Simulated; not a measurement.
# Te2Mo: Cu on a Mo site, part 2 of 4

What does Cu on a Mo site do to the electrons of Te2Mo (P-6m2 host)? The defect is relaxed in a supercell and its densities are compared with the perfect crystal's.

DFT PBE, scalar-relativistic, plane waves, PAW. Earlier steps stand in the parts before.

**4. The neutral defect**

The input, input.yaml:

```yaml
crystal:
  lattice:
    - [7.120464, 12.333008, 0.0]
    - [14.24093, 0.0, 0.0]
    - [1.780116, 3.083252, -17.524058]
  atoms:
    - { symbol: Te, position: [0.8930062121, 0.4150977863, 0.1053844553] }
    - { symbol: Te, position: [0.1393014171, 0.4150880914, 0.1053109542] }
    - { symbol: Te, position: [0.1414971981, 0.1665180513, 0.1010125533] }
    - { symbol: Te, position: [0.3889503978, 0.9191451652, 0.1053469603] }
    - { symbol: Te, position: [0.6404426293, 0.9168845287, 0.1023188362] }
    - { symbol: Te, position: [0.8915553255, 0.9168871753, 0.1022723182] }
    - { symbol: Te, position: [0.1392812686, 0.9190981844, 0.1053415284] }
    - { symbol: Te, position: [0.6408084592, 0.6663205759, 0.1027904568] }
    - { symbol: Te, position: [0.8915457613, 0.66580858, 0.102306846] }
    - { symbol: Te, position: [0.1415285331, 0.666297626, 0.1027612767] }
    - { symbol: Te, position: [0.3900407178, 0.4146411964, 0.0992823346], spin: 0.14 }
    - { symbol: Te, position: [0.6455107699, 0.414757037, 0.0992686426], spin: 0.14 }
    - { symbol: Te, position: [0.3889725915, 0.1653951175, 0.1053421428] }
    - { symbol: Te, position: [0.6408212834, 0.1669649139, 0.1027940349] }
    - { symbol: Te, position: [0.8929733151, 0.165382266, 0.1053948704] }
    - { symbol: Te, position: [0.3900344508, 0.6702759557, 0.09930875], spin: 0.14 }
    - { symbol: Te, position: [0.6953374851, 0.414690356, 0.9003136601], spin: 0.14 }
    - { symbol: Te, position: [0.9457868233, 0.4150357422, 0.8941992911] }
    - { symbol: Te, position: [0.9457797014, 0.1654276473, 0.8941913239] }
    - { symbol: Te, position: [0.1920505177, 0.9191452195, 0.8941802094] }
    - { symbol: Te, position: [0.44174244, 0.9191587246, 0.8942047284] }
    - { symbol: Te, position: [0.6917516508, 0.916854688, 0.8972549343] }
    - { symbol: Te, position: [0.9427794689, 0.9169173262, 0.8972905088] }
    - { symbol: Te, position: [0.4398610433, 0.6702767995, 0.9001787536], spin: 0.14 }
    - { symbol: Te, position: [0.6923485721, 0.6662910226, 0.896796801] }
    - { symbol: Te, position: [0.942785814, 0.6657906265, 0.8972556763] }
    - { symbol: Te, position: [0.1920683644, 0.4150358798, 0.8941860217] }
    - { symbol: Te, position: [0.4398552874, 0.4145624229, 0.9001531817], spin: 0.14 }
    - { symbol: Te, position: [0.1920661989, 0.166544326, 0.8985608617] }
    - { symbol: Te, position: [0.4417503544, 0.1653499074, 0.8941808927] }
    - { symbol: Te, position: [0.6923878505, 0.166933139, 0.896750456] }
    - { symbol: Te, position: [0.1929837667, 0.6663284154, 0.8967064593] }
    - { symbol: Cu, position: [0.4998269097, 0.499898716, -0.0002889933], spin: 0.35 }
    - { symbol: Mo, position: [0.7588771423, 0.4992268201, -0.0002011597], spin: 0.33 }
    - { symbol: Mo, position: [0.7588440599, 0.2417570031, -0.0002063739], spin: 0.33 }
    - { symbol: Mo, position: [0.0015732554, 0.0013352872, -0.0002167991], spin: 0.09 }
    - { symbol: Mo, position: [0.2515203124, -0.002936694, -0.0002270201] }
    - { symbol: Mo, position: [0.497325359, 0.0012824683, -0.0002208479], spin: 0.1 }
    - { symbol: Mo, position: [0.7498913335, 0.0002992621, -0.0002118229] }
    - { symbol: Mo, position: [0.2420863295, 0.7585338407, -0.000260428], spin: 0.33 }
    - { symbol: Mo, position: [0.4994955612, 0.7585681953, -0.0002250125], spin: 0.33 }
    - { symbol: Mo, position: [0.7499193722, 0.7496379254, -0.0002066322] }
    - { symbol: Mo, position: [0.0015609961, 0.4970148424, -0.0002217124], spin: 0.09 }
    - { symbol: Mo, position: [0.2420889494, 0.4992749048, -0.0002809939], spin: 0.33 }
    - { symbol: Mo, position: [-0.0027058743, 0.2512647956, -0.0001958185] }
    - { symbol: Mo, position: [0.2515444314, 0.2512263761, -0.0002248626] }
    - { symbol: Mo, position: [0.4995692316, 0.2417322848, -0.0002583204], spin: 0.33 }
    - { symbol: Mo, position: [0.0005923924, 0.7496138349, -0.0002341757] }
magnetization:
  spin_polarized: true
basis:
  ecutwfc: 420
  fft_grid_basis: typed
kpoints:
  mp_grid: { grid: [1, 1, 1] }
hamiltonian:
  xc: pbe
  pseudopotentials: { kind: paw }
scf:
  occupations: { method: gaussian, width: 0.05 }
output:
  forces: true
  stress: false
  eigenvalues: true
  bader: true
  write_density: true
  volumetric_format: npy
  populations: true
```

Started as:

```
$ dft run input.yaml --threads 8 --pin off --max-ram 16384MiB --backend cpu --events-out ev --progress --plain --runs-dir out
```

The program printed:

```text
Warning: RAYON_NUM_THREADS=8 ignored (pool sized by the plan → 8); use --threads N
Engine: dft, aarch64-unknown-linux-gnu
Pseudopotentials: kind: paw
Pseudopotential: Te, paw, valence charge 16, recommended cutoff 420 eV (normal), Te.paw
Pseudopotential: Cu, paw, valence charge 19, recommended cutoff 420 eV (normal), Cu.paw
Pseudopotential: Mo, paw, valence charge 14, recommended cutoff 420 eV (normal), Mo.paw
Functional definition: PBE
  parameter kappa = 0.804
  parameter beta = 0.06672455060314922
  exchange = pbe_x(kappa = kappa, mu = beta*pi^2/3)
  correlation = pbe_c(beta = beta)
Crystal: 48 atoms, lattice volume = 3077.812 Å³
Basis set: ecut = 420 eV, 60145 PW (Γ), exchange–correlation on 192×192×240 points (8 copies of the dense FFT grid, shifted against one another)
Bands: 447, of which v1, the nominal top of the filled ones, is band 371 counted from 1 (370 counted from 0)
Symmetry: 1 space group operations
Space group: P1 (ITA 1), of the structure as read, at distance tolerance 1.5e-4 Å
Magnetic group: BNS 1.1 (UNI 1), of the structure as read, at distance tolerance 1.5e-4 Å
k-points: 1
Non-local potential: Te, projectors of the file, l = 0: 2, l = 1: 2, l = 2: 2, l = 3: 2
Non-local potential: Cu, projectors of the file, l = 0: 3, l = 1: 2, l = 2: 3, l = 3: 1
Non-local potential: Mo, projectors of the file, l = 0: 3, l = 1: 2, l = 2: 2, l = 3: 1
PAW form: soft (Blöchl's): semilocal exchange-correlation on the pseudo side does not see the compensation charge
PAW one-centre angular grid: Te, 590 points (default); XC on 64 Gauss nodes
PAW one-centre angular grid: Cu, 590 points (default); XC on 64 Gauss nodes
PAW one-centre angular grid: Mo, 590 points (default); XC on 64 Gauss nodes
Initial density: superposition of atomic densities (neutral atoms: chi_scale 0, normalization atom)
Starting moments: Σ|m| = 3.45 μB on 16 of 48 sites
Initial wavefunctions: pseudopotential atomic-orbital guess
Functional: x = pbe(κ = 0.804, μ = 0.2195149727645171), c = pbe(β = 0.06672455060314922)
SCF iter   1: F=—  HF=-304347.672288 eV  |F-HF|=—  |Δ(HF+E_count)|=         —  Δρ=2.69e-2 (↑2.39e-2 ↓2.69e-2)  dr2=8.47e1  dr2_m=2.43e-1  M=0.945 μB ∫|m|=1.298 μB  β_m=0.30  ethr=3.10e-3  ⟨swp⟩=8.0  Hψ=3701  notcnv=0  defer=19
Mixer restart at iter 1: flushing history
preconditioner: auto → Resta (q_TF=auto, 2.152 Å⁻¹)  ε∞=3.4  [insulator: Δε(μ)=0.425 eV  Ē_g=7.353 eV  σ=0.050 eV  W_gap=0.50  n_scr=502 (ndim 8)  ℏωp=11.5 eV  f_vac=0.573  D(μ)=25.18/eV (n_scr^D=94)  ε∞_Penn≈3.4  vacuum switching on, ρ_ref=3.9e-3 e/Å³]
spin=Collinear: Resta preconditioning applied to the charge; magnetization (m = ρ↑ − ρ↓) channel mixes plain (no charge-response kernel on spin).
SCF iter   2: F=—  HF=-304343.772246 eV  |F-HF|=—  |Δ(HF+E_count)|=    3.90e0  Δρ=1.76e-2 (↑1.66e-2 ↓1.76e-2)  dr2=3.49e1  dr2_m=1.76e-1  M=4.974 μB ∫|m|=5.199 μB  β_m=0.27  ethr=3.10e-3  ⟨swp⟩=4.0  Hψ=2045  notcnv=0  defer=138
[... 18 lines left out ...]
SCF iter  21: F=—  HF=-304334.072558 eV  |F-HF|=—  |Δ(HF+E_count)|=   3.92e-8  Δρ=1.15e-6 (↑7.63e-7 ↓1.15e-6)  dr2=2.47e-7  dr2_m=6.07e-9  M=4.917 μB ∫|m|=5.761 μB  β_m=0.32  ethr=1.35e-11  ⟨swp⟩=21.5  Hψ=4361  notcnv=0
SCF iter  22: F=—  HF=-304334.072558 eV  |F-HF|=—  |Δ(HF+E_count)|=   1.43e-8  Δρ=4.37e-7 (↑4.37e-7 ↓4.32e-7)  dr2=2.04e-8  dr2_m=2.49e-9  M=4.917 μB ∫|m|=5.761 μB  β_m=0.36  ethr=1.35e-11  ⟨swp⟩=2.0  Hψ=2714  notcnv=0
SCF iter  23: F=-304334.072558 eV  HF=-304334.072558 eV  |F-HF|=6.52e-9  |Δ(HF+E_count)|=   2.27e-9  Δρ=2.69e-7 (↑2.15e-7 ↓2.69e-7)  dr2=8.37e-9  dr2_m=9.55e-10  M=4.917 μB ∫|m|=5.761 μB  ethr=2.76e-12  ⟨swp⟩=2.0  Hψ=1643  notcnv=0
SCF 1 converged in 23 iterations: F = -304334.072558 eV  dr2 = 8.37e-9
SCF converged after 23 iterations
Magnetization: 4.9175 μB (372.9587 up, 368.0413 down)
Absolute magnetization: 5.7907 μB (∫|ρ↑−ρ↓|, with the PAW one-centre terms)
Spin contamination: 0.0524 ħ² per cell (⟨S²⟩ above its minimum at these occupations)
Per-site moments (μB) at R_I (Å): [(-0.0009728493106379735, 1.118023876468384), (-0.0010261650082011395, 1.118248049843141), (0.002045956817414818, 1.1307754475167842), (-0.0010224739694273473, 1.1181476237053753), (0.004815738015651745, 1.1283262065933464), (0.004778323224516808, 1.128313776332941), (-0.0009899531021967517, 1.1182502996305281), (-0.011857889995302108, 1.1284322795054915), (0.004807624960634819, 1.1283211450112551), (-0.011931702772124582, 1.1284475215721315), (0.14036296265382803, 1.1257732981042687), (0.14160417908158712, 1.1273630975799394), (-0.0010532849772306057, 1.1181352614775917), (-0.011869564705230248, 1.1284231544620305), (-0.0009604694720678765, 1.11811905481066), (0.14120316515910547, 1.1267818734263932), (0.1413142599722775, 1.126968440466266), (-0.000987030271907992, 1.1180427946837208), (-0.0009719818542910423, 1.1181505255963395), (-0.0009983818777257168, 1.1182152668393626), (-0.0010231687529765286, 1.1181879891828719), (0.004811361571345762, 1.1282876185656157), (0.004784884584333111, 1.128296364896415), (0.14097570507272497, 1.126483184186443), (-0.01186045203618782, 1.128383353400528), (0.004806823170482251, 1.128330641932372), (-0.0010230075742800678, 1.1182066692560106), (0.14051966187935883, 1.1258931365206744), (0.0020350507351591753, 1.1307356840098275), (-0.0010375329758217226, 1.1181521833198411), (-0.01187302268041419, 1.1284537516109312), (-0.01192582312696472, 1.1285289395533524), (0.3531576553506077, 1.1257732981042687), (0.32927524501177663, 1.118023876468384), (0.3283039629439833, 1.11811905481066), (0.09471556967685842, 1.1310055125728165), (-0.023148023457284967, 1.1302200212234124), (0.09515972995140438, 1.1310843694694814), (0.03848013083059456, 1.1282876185656157), (0.327312735942924, 1.1182152668393626), (0.3286461424309311, 1.1181476237053753), (0.03837251886078704, 1.1283093879639126), (0.09485449043211103, 1.1309777314839007), (0.32743886768536307, 1.1182066692560106), (-0.023501981171413947, 1.1302239185774543), (-0.023041900890505267, 1.130239764508035), (0.3281114852620423, 1.1181352614775917), (0.03821341626612341, 1.1283211450112551)]
Free energy (F): -304334.072558 eV
Harris-Foulkes:  -304334.072558 eV  (|F-HF|=6.52e-9)
Internal energy: -304334.065588 eV  (E = F + TS)
E sigma→0 (E₀):  -304334.069073 eV
Entropy (-TS):   -0.006970 eV (-0.145 meV/atom)
Fermi energy:    2.261827 eV
--- Per-component energies (eV) ---
  E_band       = -17185.513477
  E_kinetic    = 12699.809257
  E_local      = -444006.259681  (includes V_loc(G=0)·N_el)
  E_nonlocal   = -7373.096765
  E_hartree    = 221582.787942
  E_xc         = -6815.325013
  E_vxc        = -6878.109140  (∫ρ·V_xc dr)
  E_paw        = -198893.484789  (= ΣΔE_a)
  E_vpaw       = -14793.423612  (= ΣTr[D̂ρ^β])
  E_aug_tail   = -0.004955  (compensation charges beyond the density's cutoff)
  E_ewald      = 118471.508416
  E_smearing   = -0.006970  (= −TS)
  E_closure    = -0.000000  (closes the sum)
  Σ components = -304334.072558   (vs F -304334.072558, Δ=0.00e0)
--- Forces (eV/Å), atoms counted from 1 ---
  atom   1  Te    -0.00635435     0.00372023     0.00823839
  atom   2  Te    -0.00441614     0.00290562     0.00760132
  atom   3  Te    -0.00045138    -0.00107699    -0.00865576
  atom   4  Te    -0.00004941    -0.00504254     0.00853519
  atom   5  Te     0.00005263     0.00546331    -0.00081843
  atom   6  Te    -0.00393810    -0.00166273    -0.00190164
  atom   7  Te     0.00445075     0.00314728     0.00857121
  atom   8  Te    -0.00598421    -0.00276552    -0.00291659
  atom   9  Te     0.00296589    -0.00178232    -0.00017560
  atom  10  Te    -0.00036437     0.00425778    -0.00194401
  atom  11  Te    -0.00010397     0.00219407     0.00766326
  atom  12  Te    -0.00153534     0.00222181     0.00911730
  atom  13  Te    -0.00157734    -0.00506438     0.00791004
  atom  14  Te     0.00526831    -0.00289179    -0.00248993
  atom  15  Te     0.00643543     0.00283058     0.00888341
  atom  16  Te    -0.00133997     0.00191289     0.00886617
  atom  17  Te     0.00080669    -0.00119284    -0.00588612
  atom  18  Te    -0.00083222     0.00395764    -0.00924463
  atom  19  Te     0.00235738     0.00241376    -0.00968355
  atom  20  Te     0.00398050     0.00228670    -0.00973137
  atom  21  Te    -0.00168654    -0.00493850    -0.00854532
  atom  22  Te     0.00023281     0.00261796     0.00042075
  atom  23  Te    -0.00422176    -0.00105862     0.00244827
  atom  24  Te    -0.00135560    -0.00056462    -0.01045549
  atom  25  Te    -0.00581823    -0.00431387     0.00410757
  atom  26  Te     0.00428471    -0.00188455     0.00070830
  atom  27  Te    -0.00339089     0.00051271    -0.01015465
  atom  28  Te     0.00239782    -0.00079839    -0.00794453
  atom  29  Te    -0.00133023     0.00034980     0.00871927
  atom  30  Te    -0.00004931    -0.00460742    -0.00925888
  atom  31  Te     0.00547555    -0.00301622     0.00165427
  atom  32  Te     0.00091622     0.00617437     0.00034082
  atom  33  Cu     0.00205572     0.00072178    -0.00100463
  atom  34  Mo     0.02408477    -0.00035367    -0.00059756
  atom  35  Mo    -0.02488357     0.00234846    -0.00049214
  atom  36  Mo     0.02419651     0.01381220     0.00195483
  atom  37  Mo    -0.01597220     0.01204270    -0.00007454
  atom  38  Mo    -0.00228379    -0.03236885     0.00083799
  atom  39  Mo     0.00419407    -0.00166618     0.00064103
  atom  40  Mo    -0.01017961    -0.02260307     0.00135496
  atom  41  Mo     0.01609421     0.01988671     0.00119600
  atom  42  Mo    -0.00152569    -0.00139550     0.00007951
  atom  43  Mo    -0.03002801     0.01338625     0.00264221
  atom  44  Mo     0.00674768    -0.02031284    -0.00066055
  atom  45  Mo     0.00238804    -0.01978835    -0.00060170
  atom  46  Mo     0.02076202     0.01105929     0.00177732
  atom  47  Mo    -0.01172440     0.01555337    -0.00164526
  atom  48  Mo     0.00124797     0.00537173     0.00061082
  max |Σ_I F_I| component: 2.68e-6 eV/Å
--- Band table (eV) ---
[... 2 lines left out ...]
--- Löwdin populations: 48 sites ---
  site symbol       q [e]    m [muB]
     0     Te     15.8816    -0.0035
     1     Te     15.8815    -0.0036
     2     Te     15.8890     0.0044
     3     Te     15.8816    -0.0036
     4     Te     15.8917     0.0101
     5     Te     15.8917     0.0100
     6     Te     15.8815    -0.0035
     7     Te     15.8943    -0.0284
     8     Te     15.8917     0.0101
     9     Te     15.8942    -0.0285
    10     Te     16.0185     0.2974
    11     Te     16.0184     0.2988
    12     Te     15.8815    -0.0037
    13     Te     15.8942    -0.0284
    14     Te     15.8816    -0.0035
    15     Te     16.0184     0.2985
    16     Te     16.0182     0.2985
    17     Te     15.8816    -0.0035
    18     Te     15.8815    -0.0035
    19     Te     15.8816    -0.0035
    20     Te     15.8816    -0.0036
    21     Te     15.8917     0.0101
    22     Te     15.8917     0.0100
    23     Te     16.0187     0.2982
    24     Te     15.8942    -0.0284
    25     Te     15.8916     0.0101
    26     Te     15.8816    -0.0036
    27     Te     16.0185     0.2977
    28     Te     15.8889     0.0044
    29     Te     15.8815    -0.0036
    30     Te     15.8943    -0.0284
    31     Te     15.8944    -0.0285
    32     Cu     18.3903     0.2525
    33     Mo     14.0006     0.4282
    34     Mo     14.0006     0.4269
    35     Mo     14.0300     0.1127
    36     Mo     14.0278    -0.0297
    37     Mo     14.0300     0.1133
    38     Mo     14.0294     0.0484
    39     Mo     14.0007     0.4255
    40     Mo     14.0005     0.4273
    41     Mo     14.0294     0.0482
    42     Mo     14.0299     0.1129
    43     Mo     14.0008     0.4257
    44     Mo     14.0278    -0.0302
    45     Mo     14.0278    -0.0296
    46     Mo     14.0007     0.4266
    47     Mo     14.0293     0.0480
  spilling = 0.004267 (of n_electrons = 741.000000)
--- Bader charges: 48 sites ---
  site symbol  charge [e]  shift [e]    m [muB]
     0     Te     -0.3022     0.0003     0.0094
     1     Te     -0.3020     0.0003     0.0092
     2     Te     -0.2994     0.0002     0.0008
     3     Te     -0.3021     0.0003     0.0093
     4     Te     -0.3080     0.0003     0.0101
     5     Te     -0.3079     0.0003     0.0100
     6     Te     -0.3020     0.0003     0.0093
     7     Te     -0.3095     0.0003    -0.0088
     8     Te     -0.3079     0.0003     0.0101
     9     Te     -0.3096     0.0003    -0.0090
    10     Te     -0.2614     0.0007     0.2784
    11     Te     -0.2613     0.0007     0.2801
    12     Te     -0.3021     0.0003     0.0092
    13     Te     -0.3096     0.0003    -0.0089
    14     Te     -0.3022     0.0003     0.0094
    15     Te     -0.2615     0.0007     0.2795
    16     Te     -0.2612     0.0007     0.2797
    17     Te     -0.3021     0.0003     0.0093
    18     Te     -0.3020     0.0003     0.0093
    19     Te     -0.3021     0.0003     0.0093
    20     Te     -0.3021     0.0003     0.0093
    21     Te     -0.3079     0.0003     0.0101
    22     Te     -0.3079     0.0003     0.0100
    23     Te     -0.2616     0.0007     0.2793
    24     Te     -0.3095     0.0003    -0.0088
    25     Te     -0.3080     0.0003     0.0101
    26     Te     -0.3021     0.0003     0.0092
    27     Te     -0.2614     0.0007     0.2787
    28     Te     -0.2993     0.0002     0.0007
    29     Te     -0.3020     0.0003     0.0092
    30     Te     -0.3096     0.0003    -0.0089
    31     Te     -0.3096     0.0003    -0.0090
    32     Cu      0.2222     0.0034     0.3485
    33     Mo      0.6349     0.0005     0.4016
    34     Mo      0.6349     0.0005     0.4004
    35     Mo      0.6010     0.0005     0.1059
    36     Mo      0.6072     0.0005    -0.0259
    37     Mo      0.6010     0.0005     0.1064
    38     Mo      0.6135     0.0006     0.0441
    39     Mo      0.6350     0.0005     0.3992
    40     Mo      0.6351     0.0005     0.4008
    41     Mo      0.6135     0.0006     0.0439
    42     Mo      0.6011     0.0005     0.1061
    43     Mo      0.6349     0.0005     0.3993
    44     Mo      0.6071     0.0005    -0.0263
    45     Mo      0.6072     0.0005    -0.0258
    46     Mo      0.6349     0.0005     0.4002
    47     Mo      0.6136     0.0006     0.0437
  estimated error of the sums over rays = 7.0e-4 e
```

Wall time 3.1 min (8 threads of Arm Neoverse V1, shared host); peak memory 6.9 GiB.

Spin density, up less down.

Spin density, up less down in a lattice plane of the grid's cell (edges 14.24 and 14.24 Å, at 1.000 of the third edge), which holds Cu and Mo.

Ten even steps from ' ' (-0.01 e/Å³) to '@' (1.61 e/Å³):
```
                                                
                                                
                                                
          ..            ..                      
                                                
              ..        ..                      
                                                
                                                
                                                
          ..  ..        @@        ..  ..        
                                                
                                                
                                                
                        ..                      
                                                
                        ..            ..        
                                                
                                                
                                                
                                                
```
Columns run along the first of these edges and rows up along the second, over one cell in 24 and 20 even steps from the bottom left corner. Atoms in the plane (fractional): Cu at (0.50, 0.50), Mo at (0.76, 0.50), Mo at (0.76, 0.24), Mo at (0.00, 0.00), Mo at (0.25, 1.00), Mo at (0.50, 0.00), Mo at (0.75, 0.00), Mo at (0.24, 0.76), Mo at (0.50, 0.76), Mo at (0.75, 0.75), Mo at (0.00, 0.50), Mo at (0.24, 0.50), Mo at (1.00, 0.25), Mo at (0.25, 0.25), Mo at (0.50, 0.24), Mo at (0.00, 0.75).

**How large is the moment, and where does it sit?**

- The supercell carries 4.9 μB.
- The unpaired spin is partly localised: about 45 % lies on the atoms within 3.2 Å of the site, which are 15 % of all atoms; the largest shares are on the Cu atom at the site (under 10 %), six Mo atoms 3.7 Å from the site (45 % together) and six Te atoms 2.7 Å from the site (35 % together).

Density of the defect cell less that of the perfect one in a lattice plane of the grid's cell (edges 14.24 and 14.24 Å, at 1.000 of the third edge), which holds Cu and Mo.

Ten even steps from '0' (-1.33 e/Å³) to '9' (60.16 e/Å³):
```
000000000000000000000000
000000000000000000000000
000000000000000000000000
000000000000000000000000
000000000000000000000000
000000000000000000000000
000000000000000000000000
000000000000000000000000
000000000000000000000000
000000000000900000000000
000000000000000000000000
000000000000000000000000
000000000000000000000000
000000000000000000000000
000000000000000000000000
000000000000000000000000
000000000000000000000000
000000000000000000000000
000000000000000000000000
000000000000000000000000
```
Columns run along the first of these edges and rows up along the second, over one cell in 24 and 20 even steps from the bottom left corner. Atoms in the plane (fractional): Cu at (0.50, 0.50), Mo at (0.76, 0.50), Mo at (0.76, 0.24), Mo at (0.00, 0.00), Mo at (0.25, 1.00), Mo at (0.50, 0.00), Mo at (0.75, 0.00), Mo at (0.24, 0.76), Mo at (0.50, 0.76), Mo at (0.75, 0.75), Mo at (0.00, 0.50), Mo at (0.24, 0.50), Mo at (1.00, 0.25), Mo at (0.25, 0.25), Mo at (0.50, 0.24), Mo at (0.00, 0.75).

(Continued in part 3 of 4.)
